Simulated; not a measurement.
**NiAgO2 (P6_3/mmc): equation of state with a fit**

A script is to give an equation of state with a fit; the system is NiAgO2 (P6_3/mmc).

Computed with the Python package of the program. Level of theory: DFT PBEsol+U, plane waves, PAW.

## Step 1: The system

It takes space group P6_3/mmc (No. 194, hexagonal). The conventional cell has a = 2.999 Å, b = 2.999 Å, c = 12.315 Å, α = 90.00°, β = 90.00°, γ = 120.00°. Ni (site symmetry -3m) has 6 O at 2.00 Å as nearest neighbours. Ag (site symmetry -6m2) has 2 O at 2.07 Å as nearest neighbours. Around O (site symmetry 3m) lie 3 Ni at 2.00 Å and 1 Ag at 2.07 Å.

No structure file is read: the coordinates are typed or built in the script.

## Step 2: The code

The input, niago2_eos.py:

```python
'''Equation of state of NiAgO2.'''

import dft as az
from ase.eos import EquationOfState
from ase.units import GPa
import numpy as np

vectors0 = np.array([
    [2.999163, 0.0, 0.0],
    [-1.499581, 2.597351, 0.0],
    [0.0, 0.0, 12.315127],
])
sites = [
    ('Ni', (0.0, 0.0, 0.5), 1.5),
    ('Ni', (0.0, 0.0, 0.0), 1.5),
    ('Ag', (2 / 3, 1 / 3, 0.75), 0.0),
    ('Ag', (1 / 3, 2 / 3, 0.25), 0.0),
    ('O', (1 / 3, 2 / 3, 0.418062), 0.0),
    ('O', (2 / 3, 1 / 3, 0.918062), 0.0),
    ('O', (2 / 3, 1 / 3, 0.581938), 0.0),
    ('O', (1 / 3, 2 / 3, 0.081938), 0.0),
]


def crystal_on(cell):
    crystal = az.Crystal(lattice=az.Lattice.of(cell))
    for symbol, position, moment in sites:
        crystal = crystal.atom(symbol, position, moment=moment or None)
    return crystal


def main() -> None:
    # uniform scaling of the cell
    volumes, energies, pressures = [], [], []
    for scale in np.linspace(0.9, 1.1, 9):
        cell = vectors0 * scale ** (1 / 3)
        calc = crystal_on(cell).calculation()
        calc = calc.spin('collinear').hubbard('Ni', 'd', u=4.9, j=0.9)
        calc = calc.occupations('fermi_dirac', width=100 * az.meV)
        calc = calc.functional('pbesol')
        calc = calc.pseudopotentials('paw')
        calc = calc.basis(500)
        calc = calc.kpoints(10, 10, 3)
        calc = calc.stress()
        summary = calc.run(threads=1).report
        volumes.append(abs(np.linalg.det(cell)) / len(sites))
        energies.append(summary['free_energy_ev'] / len(sites))
        pressures.append(np.trace(summary['stress_gpa']) / 3)
        print(f'V = {volumes[-1]:8.4f} A^3/atom  F = {energies[-1]:.5f} eV/atom  P = {pressures[-1]:8.3f} GPa')

    eos = EquationOfState(volumes, energies, eos='murnaghan')
    v0, e0, bulk = eos.fit()
    print(f'V0 = {v0:.4f} A^3/atom, E0 = {e0:.5f} eV/atom, B = {bulk / GPa:.1f} GPa')


if __name__ == '__main__':
    main()
```

## Step 3: What the engine is handed

The package turns the script's settings into the engine's input (first run):

```yaml
crystal:
  lattice:
    - [2.895660039201974, 0.0, 0.0]
    - [-1.4478295368562948, 2.5077148185948173, 0.0]
    - [0.0, 0.0, 11.890124388570175]
  atoms:
    - { symbol: Ni, position: [0.0, 0.0, 0.5], spin: 1.5 }
    - { symbol: Ni, position: [0.0, 0.0, 0.0], spin: 1.5 }
    - { symbol: Ag, position: [0.6666666666666666, 0.3333333333333333, 0.75] }
    - { symbol: Ag, position: [0.3333333333333333, 0.6666666666666666, 0.25] }
    - { symbol: O, position: [0.3333333333333333, 0.6666666666666666, 0.418062] }
    - { symbol: O, position: [0.6666666666666666, 0.3333333333333333, 0.918062] }
    - { symbol: O, position: [0.6666666666666666, 0.3333333333333333, 0.581938] }
    - { symbol: O, position: [0.3333333333333333, 0.6666666666666666, 0.081938] }
basis:
  ecutwfc: 500.0
kpoints:
  mp_grid:
    grid: [10, 10, 3]
hamiltonian:
  xc: pbesol
  pseudopotentials:
    kind: paw
  hubbard:
    - { species: Ni, l: d, u: 4.9, j: 0.9 }
magnetization:
  spin_polarized: true
scf:
  occupations:
    method: fermi_dirac
    width: 0.1
output:
  stress: true
```

## Step 4: The run

Run with:

```
> python niago2_eos.py
```

The program printed:

```text
V =  10.7925 A^3/atom  F = -3611.19367 eV/atom  P =    9.403 GPa
V =  11.0923 A^3/atom  F = -3611.20612 eV/atom  P =    4.046 GPa
V =  11.3921 A^3/atom  F = -3611.20930 eV/atom  P =   -0.522 GPa
V =  11.6919 A^3/atom  F = -3611.20459 eV/atom  P =   -4.415 GPa
V =  11.9917 A^3/atom  F = -3611.19314 eV/atom  P =   -7.729 GPa
V =  12.2915 A^3/atom  F = -3611.17597 eV/atom  P =  -10.547 GPa
V =  12.5913 A^3/atom  F = -3611.15394 eV/atom  P =  -12.938 GPa
V =  12.8910 A^3/atom  F = -3611.12778 eV/atom  P =  -14.961 GPa
RunWarning: iteration 1: there is no memory in which an SCF minimises its free energy, or in which one mixes in the place of another whose close was not accepted (`scf.algorithm`, `scf.convergence.dm_fallback`, `scf.lower_state_search`): it takes a memory limit of about 3.27 GiB, over the 2.69 GiB that it is held to. This SCF is mixed; the run can end on another state than with more memory, one [...]
RunWarning: the run takes no state from an SCF along what the orbitals of the run's state read of its open shells (or to have them read: on a GPU, or by another smearing), with 16 of the crystal's symmetry operations given up (62 k-points in place of 28): the memory left no room for the minimisation of its SCF, so that no field was tried
V =  13.1908 A^3/atom  F = -3611.09814 eV/atom  P =  -16.667 GPa
V0 = 11.3533 A^3/atom, E0 = -3611.20938 eV/atom, B = 163.1 GPa
```

(Warnings from the package without file and line, shortened.)

Run time: 16 min. Hardware: 1 thread of Arm Neoverse N1, shared host; peak memory 1.1 GiB.

## Step 5: Inputs of later runs

The engine's inputs for some of the other runs:

Run 2, against run 1:

```diff
@@ -3,3 +3,3 @@
-    - [2.895660039201974, 0.0, 0.0]
-    - [-1.4478295368562948, 2.5077148185948173, 0.0]
-    - [0.0, 0.0, 11.890124388570175]
+    - [2.9222272116373698, 0.0, 0.0]
+    - [-1.461113118644895, 2.5307226617471392, 0.0]
+    - [0.0, 0.0, 11.99921419214964]
```

Run 3, against run 1:

```diff
@@ -3,3 +3,3 @@
-    - [2.895660039201974, 0.0, 0.0]
-    - [-1.4478295368562948, 2.5077148185948173, 0.0]
-    - [0.0, 0.0, 11.890124388570175]
+    - [2.9483199066565, 0.0, 0.0]
+    - [-1.4741594618044638, 2.553319595458522, 0.0]
+    - [0.0, 0.0, 12.10635570227525]
```

Run 9, against run 1:

```diff
@@ -3,3 +3,3 @@
-    - [2.895660039201974, 0.0, 0.0]
-    - [-1.4478295368562948, 2.5077148185948173, 0.0]
-    - [0.0, 0.0, 11.890124388570175]
+    - [3.0959763279124646, 0.0, 0.0]
+    - [-1.5479876478161747, 2.681193790160711, 0.0]
+    - [0.0, 0.0, 12.712660721419825]
```

## Step 6: What each run gave

From the records of these 9 runs:

| run | volume (Å³/atom) | energy from run 3 (meV/atom) | pressure (GPa) | moment (μB/cell) | SCF cycles | CPU time (s) |
| --- | --- | --- | --- | --- | --- | --- |
| 1 | 10.793 | 15.63 | 9.40 | 2.01 | 17 | 87 |
| 2 | 11.092 | 3.18 | 4.05 | 2.01 | 20 | 92 |
| 3 | 11.392 | 0.00 | -0.52 | 2.01 | 20 | 97 |
| 4 | 11.692 | 4.72 | -4.41 | 2.01 | 19 | 87 |
| 5 | 11.992 | 16.16 | -7.73 | 2.01 | 19 | 89 |
| 6 | 12.291 | 33.33 | -10.55 | 2.01 | 20 | 100 |
| 7 | 12.591 | 55.36 | -12.94 | 2.01 | 19 | 96 |
| 8 | 12.891 | 81.52 | -14.96 | 2.01 | 20 | 110 |
| 9 | 13.191 | 111.16 | -16.67 | 2.01 | 23 | 180 |

Energies are free energies F = E - TS of the smeared occupations. 

## Step 7: Results

| quantity | value |
| --- | --- |
| runs compared | 9 |
| range of energy | 111.16 meV/atom |
| lowest point, volume (Å³/atom) | 11.392 |
| equilibrium volume (fit) | 11.36 Å³/atom |
| bulk modulus (fit) | 163 GPa |

**Reading.** A third-order Birch-Murnaghan fit through the 9 points has its minimum at 11.36 Å³ an atom, 5.3 % below the typed cell, with a bulk modulus of 163 GPa and dB/dP = 5.1. From that minimum the energy rises by 15.7 meV an atom on the compressed side and 111.2 meV on the expanded side. The window is off centre, so dB/dP is rough. Notes:
- Other magnetic orders than the one started from may lie lower.
- Shape and fractional positions are held along the curve, so the bulk modulus is an upper value where they are free to relax.
- Pressure is positive in compression.
- At these settings the cell as given stands under about -8 GPa, so it isn't at this functional's equilibrium volume.
- This cell is a computed structure, which may not be the phase found in nature.
